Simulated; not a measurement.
**WS2: In on a W site**

Aim: put In on a W site into a supercell of WS2 (P3m1 host), relax it, and see where its spin, its levels and any extra charge sit.

Computed with an electronic-structure code (DFT PBE, scalar-relativistic, plane waves, PAW, unless a step's input says otherwise).

### Step 1. The structure to begin with

It takes space group P3m1 (No. 156, trigonal). Conventional cell: a = 3.183 Å, b = 3.183 Å, c = 28.532 Å, α = 90.00°, β = 90.00°, γ = 120.00°. Around W (site symmetry 3m) lie 6 S at 2.41 Å. Around S (site symmetry 3m) lie 3 W at 2.41 Å. Only part of the 9 independent sites is listed.

As a file:

```
W S
1.0
    -3.18295   -5.51304    0.00000
     3.18295   -5.51304    0.00000
    -1.59148   -2.75652   28.53222
W S
12 24
Direct
  0.83702 0.66667 0.65929
  0.33702 0.66667 0.65929
  0.83702 0.16667 0.65929
  0.33702 0.16667 0.65929
  0.89057 0.33333 0.88553
  0.39057 0.33333 0.88553
  0.89057 0.83333 0.88553
  0.39057 0.83333 0.88553
  0.61615 0.33333 0.43436
  0.11615 0.33333 0.43436
  0.61615 0.83333 0.43436
  0.11615 0.83333 0.43436
  0.69657 0.66667 0.94019
  0.19657 0.66667 0.94019
  0.69657 0.16667 0.94019
  0.19657 0.16667 0.94019
  0.92215 0.66667 0.48903
  0.42215 0.66667 0.48903
  0.92215 0.16667 0.48903
  0.42215 0.16667 0.48903
  0.97636 0.33333 0.71395
  0.47636 0.33333 0.71395
  0.97636 0.83333 0.71395
  0.47636 0.83333 0.71395
  0.75124 0.66667 0.83085
  0.25124 0.66667 0.83085
  0.75124 0.16667 0.83085
  0.25124 0.16667 0.83085
  0.97681 0.66667 0.37971
  0.47681 0.66667 0.37971
  0.97681 0.16667 0.37971
  0.47681 0.16667 0.37971
  0.53102 0.33333 0.60462
  0.03102 0.33333 0.60462
  0.53102 0.83333 0.60462
  0.03102 0.83333 0.60462
```

The runs take a perfect supercell of 36 atoms; the defect goes to fractional position (0.837, 0.667, 0.659).

### Step 2. The perfect supercell

input.yaml

```yaml
crystal:
  lattice:
    - [-3.182954, -5.513038, 0.0]
    - [3.182954, -5.513038, 0.0]
    - [-1.591477, -2.756519, 28.532218]
  atoms:
    - { symbol: W, position: [0.837023, 0.666667, 0.659287] }
    - { symbol: W, position: [0.337023, 0.666667, 0.659287] }
    - { symbol: W, position: [0.837023, 0.166667, 0.659287] }
    - { symbol: W, position: [0.337023, 0.166667, 0.659287] }
    - { symbol: W, position: [0.890566, 0.333334, 0.885534] }
    - { symbol: W, position: [0.390566, 0.333334, 0.885534] }
    - { symbol: W, position: [0.890566, 0.833334, 0.885534] }
    - { symbol: W, position: [0.390566, 0.833334, 0.885534] }
    - { symbol: W, position: [0.616152, 0.333334, 0.434362] }
    - { symbol: W, position: [0.116152, 0.333334, 0.434362] }
    - { symbol: W, position: [0.616152, 0.833334, 0.434362] }
    - { symbol: W, position: [0.116152, 0.833334, 0.434362] }
    - { symbol: S, position: [0.696574, 0.666666, 0.940186] }
    - { symbol: S, position: [0.196574, 0.666666, 0.940186] }
    - { symbol: S, position: [0.696574, 0.166666, 0.940186] }
    - { symbol: S, position: [0.196574, 0.166666, 0.940186] }
    - { symbol: S, position: [0.922151, 0.666667, 0.489031] }
    - { symbol: S, position: [0.422151, 0.666667, 0.489031] }
    - { symbol: S, position: [0.922151, 0.166667, 0.489031] }
    - { symbol: S, position: [0.422151, 0.166667, 0.489031] }
    - { symbol: S, position: [0.976357, 0.333334, 0.713952] }
    - { symbol: S, position: [0.476357, 0.333334, 0.713952] }
    - { symbol: S, position: [0.976357, 0.833334, 0.713952] }
    - { symbol: S, position: [0.476357, 0.833334, 0.713952] }
    - { symbol: S, position: [0.751243, 0.666666, 0.830848] }
    - { symbol: S, position: [0.251243, 0.666666, 0.830848] }
    - { symbol: S, position: [0.751243, 0.166666, 0.830848] }
    - { symbol: S, position: [0.251243, 0.166666, 0.830848] }
    - { symbol: S, position: [0.976812, 0.666666, 0.37971] }
    - { symbol: S, position: [0.476812, 0.666666, 0.37971] }
    - { symbol: S, position: [0.976812, 0.166666, 0.37971] }
    - { symbol: S, position: [0.476812, 0.166666, 0.37971] }
    - { symbol: S, position: [0.531021, 0.333333, 0.604625] }
    - { symbol: S, position: [0.031021, 0.333333, 0.604625] }
    - { symbol: S, position: [0.531021, 0.833333, 0.604625] }
    - { symbol: S, position: [0.031021, 0.833333, 0.604625] }
basis:
  ecutwfc: 420
  fft_grid_basis: typed
kpoints:
  mp_grid: { grid: [2, 2, 2] }
hamiltonian:
  xc: pbe
  pseudopotentials: { kind: paw }
scf:
  occupations: { method: gaussian, width: 0.05 }
output:
  forces: true
  stress: false
  eigenvalues: true
  bader: false
  write_density: true
  volumetric_format: npy
```

Started as:

```
> dft run input.yaml --threads 4 --pin off --max-ram 10240MiB --backend cpu --events-out ev --progress --plain --runs-dir out
```

Standard output, cut to the lines that bear on the results:

```text
Warning: RAYON_NUM_THREADS=4 ignored (pool sized by the plan → 4); use --threads N
[...]
Pseudopotentials: kind: paw
Pseudopotential: W, paw, valence charge 14, recommended cutoff 420 eV (normal), W.paw
Pseudopotential: S, paw, valence charge 6, recommended cutoff 420 eV (normal), S.paw
Functional definition: PBE
[...]
Crystal: 36 atoms, lattice volume = 1001.352 Å³
Basis set: ecut = 420 eV, 19635 PW (Γ), exchange–correlation on 90×90×384 points (8 copies of the dense FFT grid, shifted against one another)
Bands: 192, of which v1, the nominal top of the filled ones, is band 156 counted from 1 (155 counted from 0)
Symmetry: 8 space group operations
Space group: P3m1 (ITA 156), of the structure as read, at distance tolerance 1.0e-4 Å
[...]
SCF iter   9: F=-146297.727637 eV  HF=-146297.727637 eV  |F-HF|=8.54e-8  |Δ(HF+E_count)|=   1.64e-8  Δρ=1.30e-6  dr2=9.51e-8  ethr=3.21e-11  ⟨swp⟩=12.8  Hψ=5032  notcnv=0
[...]
SCF converged after 9 iterations
Free energy (F): -146297.727637 eV
[...]
E sigma→0 (E₀):  -146297.727637 eV
Fermi energy:    6.298864 eV
[...]
--- Forces (eV/Å), atoms counted from 1 ---
  atom   1  W     -0.00001842     0.00001063     0.00374271
  atom   2  W     -0.00001842     0.00001063     0.00374271
  atom   3  W     -0.00001842     0.00001063     0.00374271
  atom   4  W     -0.00001842     0.00001063     0.00374271
  atom   5  W     -0.00013731     0.00007927     0.00905849
  atom   6  W     -0.00013731     0.00007927     0.00905849
  atom   7  W     -0.00013731     0.00007927     0.00905849
  atom   8  W     -0.00013731     0.00007927     0.00905849
[...]
--- Band table (eV; the first three rows and the last of 6) ---
[...]
```

Wall time 38 s (4 threads of Arm Neoverse N1, shared host); peak memory 4 GiB.

[end of part 1 of 4]
